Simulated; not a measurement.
**CdBr2: how the settings move a single-point run**

How sensitive is a single-point run of CdBr2 to its settings? A reference run comes first, then two runs with altered input.

Computed with an electronic-structure code (reference: DFT, HSE06, plane waves, PAW, unless a step's input says otherwise).

## (1) Starting point

Symmetry: R-3m, No. 166, trigonal system. Conventional cell: a = 3.980 Å, b = 3.980 Å, c = 37.645 Å, α = 90.00°, β = 90.00°, γ = 120.00°. Around Cd (site symmetry -3m) lie 6 Br at 2.78 Å. Around Br (site symmetry 3m) lie 3 Cd at 2.78 Å.

As a file:

```
Cd Br
1.0
     1.98998    1.14891   12.54817
    -1.98998    1.14891   12.54817
     0.00000   -2.29783   12.54817
Cd Br
2 4
Direct
  0.00000 0.00000 0.00000
  0.50000 0.50000 0.50000
  0.20829 0.20829 0.20829
  0.79171 0.79171 0.79171
  0.62504 0.62504 0.62504
  0.37496 0.37496 0.37496
```

## (2) The reference run

input.yaml

```yaml
crystal:
  lattice:
    - [1.9899776205, 1.1489141149, 12.5481712078]
    - [-1.9899776205, 1.1489141149, 12.5481712078]
    - [0.0, -2.2978282298, 12.5481712078]
  atoms:
    - { symbol: Cd, position: [0.0, 0.0, 0.0] }
    - { symbol: Cd, position: [0.5, 0.5, 0.5] }
    - { symbol: Br, position: [0.2082894511, 0.2082894511, 0.2082894511] }
    - { symbol: Br, position: [0.7917105489, 0.7917105489, 0.7917105489] }
    - { symbol: Br, position: [0.625039523, 0.625039523, 0.625039523] }
    - { symbol: Br, position: [0.374960477, 0.374960477, 0.374960477] }
kpoints:
  mp_grid: { grid: [4, 4, 4] }
hamiltonian:
  xc: hse06
scf:
  occupations: { method: fixed }
  n_extra_bands: 5
output:
  forces: true
  stress: true
  eigenvalues: true
```

The run is started by

```console
> dft run input.yaml --threads 4 --pin off --max-ram 4608MiB --backend cpu --events-out ev --progress --plain --runs-dir out
```

The program printed (excerpt; [...] marks lines left out):

```text
Warning: output.stress: scf.convergence.dr2_threshold = 1e-7 eV (the SCF's general default) is looser than the 6e-10 eV advised for a printed stress (1e-10 eV for each atom of the cell: 6). What an SCF threshold leaves in a stress goes as its square root, and in the free energy as the [...]
Warning: output.stress: scf.exx.energy_threshold = 1e-6 eV is looser than the 6e-8 eV advised for a stress under a hybrid functional (1e-8 eV for each atom of the cell: 6). Every SCF of the exchange loop can meet its threshold on dr2 while the loop round them stops early: no threshold on [...]
Warning: RAYON_NUM_THREADS=4 ignored (pool sized by the plan → 4); use --threads N
[...]
scf.n_extra_bands = 5 over 34 filled bands (N_el = 68.0): the run solves 39 bands
[...]
Pseudopotentials: kind: paw
Pseudopotential: Cd, paw, valence charge 20, recommended cutoff 420 eV (normal), Cd.paw
Pseudopotential: Br, paw, valence charge 7, recommended cutoff 420 eV (normal), Br.paw
Functional definition: HSE06
[...]
davidson cushion auto → on  (no smearing: the cushion is to keep the highest requested band from converging to the state above it; pin scf.eigensolver.cushion to override)
Crystal: 6 atoms, lattice volume = 172.134 Å³
Basis set: ecut = 420 eV, 3383 PW (Γ), FFT grids on a1−a3, a2−a3, a3, exchange–correlation on 54×54×180 points (8 copies of the dense FFT grid, shifted against one another)
Bands: 39, of which v1, the nominal top of the filled ones, is band 34 counted from 1 (33 counted from 0)
Symmetry: 12 space group operations
Space group: R-3m (ITA 166), of the structure as read, at distance tolerance 5.6e-5 Å
k-points: 13 of 64
[...]
SCF iter   1: F=—  HF=-27646.779646 eV  |F-HF|=—  |Δ(HF+E_count)|=         —  Δρ=1.36e-3  dr2=3.36e-3  ethr=1.77e-3  ⟨swp⟩=10.1  Hψ=2216  notcnv=0
[...]
SCF 1 stopped early in 3 iterations: F = -27646.779885 eV  dr2 = 4.87e-5
[...]
Frozen-core exchange: fock
[...]
SCF 2 stopped early in 6 iterations: F = -27662.128635 eV  dr2 = 6.24e-6
[...]
hybrid outer 1: dexx = +2.464e-2 eV, tail = 8.66e-5 eV
[...]
Frozen-core exchange: fock
[...]
SCF iter   5: F=-27662.129566 eV  HF=-27662.129566 eV  |F-HF|=3.64e-12  |Δ(HF+E_count)|=   1.26e-9  Δρ=2.46e-7  dr2=1.04e-10  ethr=5.89e-12  ⟨swp⟩=3.2  Hψ=1481  notcnv=0
[...]
hybrid outer 2: dexx = +1.044e-6 eV, tail = 5.80e-8 eV, Δε = 3.37e-3 eV (about 9.38e-5 eV left of the loop's levels), ΔF = 2.32e-3 eV/Å (tail 8.06e-4)
hybrid SCF converged: 2 outer / 11 inner (+3 warm-up), last move |dexx| = 1.04e-6 eV, tail = 5.80e-8 eV
Stability not checked: this state was not tested for a lower state beside it, because the functional holds exact exchange (a hybrid, or Hartree-Fock), whose exchange loop this test does not read (fock_operator; see scf.lower_state_search)
Free energy (F): -27662.129567 eV
Frozen-core exchange: fock
[...]
E sigma→0 (E₀):  -27662.129567 eV
Fermi energy:    3.466869 eV
[...]
--- Forces (eV/Å), atoms counted from 1 ---
  atom   1  Cd     0.00000000     0.00000000     0.00000000
  atom   2  Cd     0.00000000     0.00000000     0.00000000
  atom   3  Br     0.00000000     0.00000000    -0.07582215
  atom   4  Br     0.00000000    -0.00000000     0.07582215
  atom   5  Br     0.00000000    -0.00000000     0.07736594
  atom   6  Br     0.00000000     0.00000000    -0.07736594
[...]
--- Stress (GPa, compression-positive) ---
        1.312289       0.000000       0.000000
        0.000000       1.312289      -0.000000
        0.000000      -0.000000       1.033160
  P = ⅓ Tr σ = 1.2192 GPa (12.192 kbar)
--- Band table (eV; the first three rows and the last of 13) ---
[...]
```

Run time: 2.1 min. Hardware: 4 threads of Intel Xeon at 2.50GHz (Skylake/Cascade Lake), shared host; peak memory 3 GiB.

## (3) Variant: q_mesh [2, 2, 2]

Edit input.yaml of step 2 so:

```diff
@@ -19,2 +19,3 @@
   n_extra_bands: 5
+  exx: { q_mesh: [2, 2, 2] }
 output:
```

The run is started by

```console
> dft run input.yaml --threads 4 --pin off --max-ram 4608MiB --backend cpu --events-out ev --progress --plain --runs-dir out
```

The program printed (excerpt; [...] marks lines left out):

```text
Warning: scf.exx.q_mesh [2, 2, 2] is not taken up, since a mesh coarser than the k-mesh can give wrong forces and states. The exchange is summed over the k-mesh [4, 4, 4], as with the key left out
Warning: output.stress: scf.convergence.dr2_threshold = 1e-7 eV (the SCF's general default) is looser than the 6e-10 eV advised for a printed stress (1e-10 eV for each atom of the cell: 6). What an SCF threshold leaves in a stress goes as its square root, and in the free energy as the [...]
Warning: output.stress: scf.exx.energy_threshold = 1e-6 eV is looser than the 6e-8 eV advised for a stress under a hybrid functional (1e-8 eV for each atom of the cell: 6). Every SCF of the exchange loop can meet its threshold on dr2 while the loop round them stops early: no threshold on [...]
Warning: RAYON_NUM_THREADS=4 ignored (pool sized by the plan → 4); use --threads N
[...]
scf.n_extra_bands = 5 over 34 filled bands (N_el = 68.0): the run solves 39 bands
[...]
[... 4 set-up lines as earlier in the session ...]
[...]
Frozen-core exchange: fock
[...]
SCF iter   5: F=-27662.129566 eV  HF=-27662.129566 eV  |F-HF|=3.64e-12  |Δ(HF+E_count)|=   1.26e-9  Δρ=2.46e-7  dr2=1.04e-10  ethr=5.89e-12  ⟨swp⟩=3.2  Hψ=1481  notcnv=0
[...]
hybrid outer 2: dexx = +1.044e-6 eV, tail = 5.80e-8 eV, Δε = 3.37e-3 eV (about 9.38e-5 eV left of the loop's levels), ΔF = 2.32e-3 eV/Å (tail 8.06e-4)
hybrid SCF converged: 2 outer / 11 inner (+3 warm-up), last move |dexx| = 1.04e-6 eV, tail = 5.80e-8 eV
Stability not checked: this state was not tested for a lower state beside it, because the functional holds exact exchange (a hybrid, or Hartree-Fock), whose exchange loop this test does not read (fock_operator; see scf.lower_state_search)
Free energy (F): -27662.129567 eV
Frozen-core exchange: fock
[...]
E sigma→0 (E₀):  -27662.129567 eV
Fermi energy:    3.466869 eV
[...]
--- Forces (eV/Å), atoms counted from 1 ---
  atom   1  Cd     0.00000000     0.00000000     0.00000000
  atom   2  Cd     0.00000000     0.00000000     0.00000000
  atom   3  Br     0.00000000     0.00000000    -0.07582215
  atom   4  Br     0.00000000    -0.00000000     0.07582215
  atom   5  Br     0.00000000    -0.00000000     0.07736594
  atom   6  Br     0.00000000     0.00000000    -0.07736594
[...]
--- Stress (GPa, compression-positive) ---
        1.312289       0.000000       0.000000
        0.000000       1.312289      -0.000000
        0.000000      -0.000000       1.033160
  P = ⅓ Tr σ = 1.2192 GPa (12.192 kbar)
--- Band table (eV; the first three rows and the last of 13) ---
[...]
```

Wall time 2.1 min (4 threads of Intel Xeon at 2.50GHz (Skylake/Cascade Lake), shared host); peak memory 3 GiB.

The log says that the typed q mesh is not taken up, so this run repeats the reference.

## (4) Variant: xc_grid 3

Edit input.yaml of step 2 so:

```diff
@@ -23 +23,3 @@
   eigenvalues: true
+basis:
+  xc_grid: 3
```

The run is started by

```console
> dft run input.yaml --threads 4 --pin off --max-ram 4608MiB --backend cpu --events-out ev --progress --plain --runs-dir out
```

The program printed (excerpt; [...] marks lines left out):

```text
Warning: output.stress: scf.convergence.dr2_threshold = 1e-7 eV (the SCF's general default) is looser than the 6e-10 eV advised for a printed stress (1e-10 eV for each atom of the cell: 6). What an SCF threshold leaves in a stress goes as its square root, and in the free energy as the [...]
Warning: output.stress: scf.exx.energy_threshold = 1e-6 eV is looser than the 6e-8 eV advised for a stress under a hybrid functional (1e-8 eV for each atom of the cell: 6). Every SCF of the exchange loop can meet its threshold on dr2 while the loop round them stops early: no threshold on [...]
Warning: RAYON_NUM_THREADS=4 ignored (pool sized by the plan → 4); use --threads N
[...]
scf.n_extra_bands = 5 over 34 filled bands (N_el = 68.0): the run solves 39 bands
[...]
[... 4 set-up lines as earlier in the session ...]
[...]
davidson cushion auto → on  (no smearing: the cushion is to keep the highest requested band from converging to the state above it; pin scf.eigensolver.cushion to override)
[...]
hybrid outer 2: dexx = +1.045e-6 eV, tail = 5.81e-8 eV, Δε = 3.33e-3 eV (about 9.29e-5 eV left of the loop's levels), ΔF = 2.20e-3 eV/Å (tail 8.06e-4)
hybrid SCF converged: 2 outer / 11 inner (+3 warm-up), last move |dexx| = 1.05e-6 eV, tail = 5.81e-8 eV
Stability not checked: this state was not tested for a lower state beside it, because the functional holds exact exchange (a hybrid, or Hartree-Fock), whose exchange loop this test does not read (fock_operator; see scf.lower_state_search)
Free energy (F): -27662.129566 eV
Frozen-core exchange: fock
[...]
E sigma→0 (E₀):  -27662.129566 eV
Fermi energy:    3.466869 eV
[...]
--- Forces (eV/Å), atoms counted from 1 ---
  atom   1  Cd    -0.00000000     0.00000000     0.00000000
  atom   2  Cd    -0.00000000     0.00000000     0.00000000
  atom   3  Br     0.00000000     0.00000000    -0.07581827
  atom   4  Br     0.00000000     0.00000000     0.07581827
  atom   5  Br     0.00000000     0.00000000     0.07736593
  atom   6  Br     0.00000000    -0.00000000    -0.07736593
[...]
--- Stress (GPa, compression-positive) ---
        1.312292       0.000000       0.000000
        0.000000       1.312292      -0.000000
        0.000000      -0.000000       1.033159
  P = ⅓ Tr σ = 1.2192 GPa (12.192 kbar)
--- Band table (eV; the first three rows and the last of 13) ---
[...]
```

It took 2 min on 4 threads of Intel Xeon at 2.50GHz (Skylake/Cascade Lake), shared host; peak memory 3 GiB.

Changing the numerical grids leaves the energy as it was (0.0 meV/atom).

## (5) Side by side

| run | ending | energy change | pressure (GPa) | gap (eV) | force (eV/Å) | cycles | time |
| --- | --- | --- | --- | --- | --- | --- | --- |
| reference | converged | 0 | 1.2 | 4.07 | 0.08 | 14 | 2.1 min |
| 1: q_mesh [2, 2, 2] | converged | - | 1.2 | 4.07 | 0.08 | 14 | 2.1 min |
| 2: xc_grid 3 | converged | 0.0 meV/atom | 1.2 | 4.07 | 0.08 | 14 | 2 min |

Residual by cycle in the longest SCF loop of each run; runs are numbered as in the table. The quantity is the density residual dr2, in eV.

| cycle | reference | run 1 | run 2 |
| --- | --- | --- | --- |
| 1 | 0.0471 | 0.0471 | 0.0471 |
| 2 | 0.00693 | 0.00693 | 0.00693 |
| 3 | 0.00309 | 0.00309 | 0.0031 |
| 4 | 1.2e-4 | 1.2e-4 | 1.2e-4 |
| 5 | 7.4e-5 | 7.4e-5 | 7.5e-5 |
| 6 | 6.2e-6 | 6.2e-6 | 6.2e-6 |

**Reading.** «xc_grid 3» leaves the energy as it was.
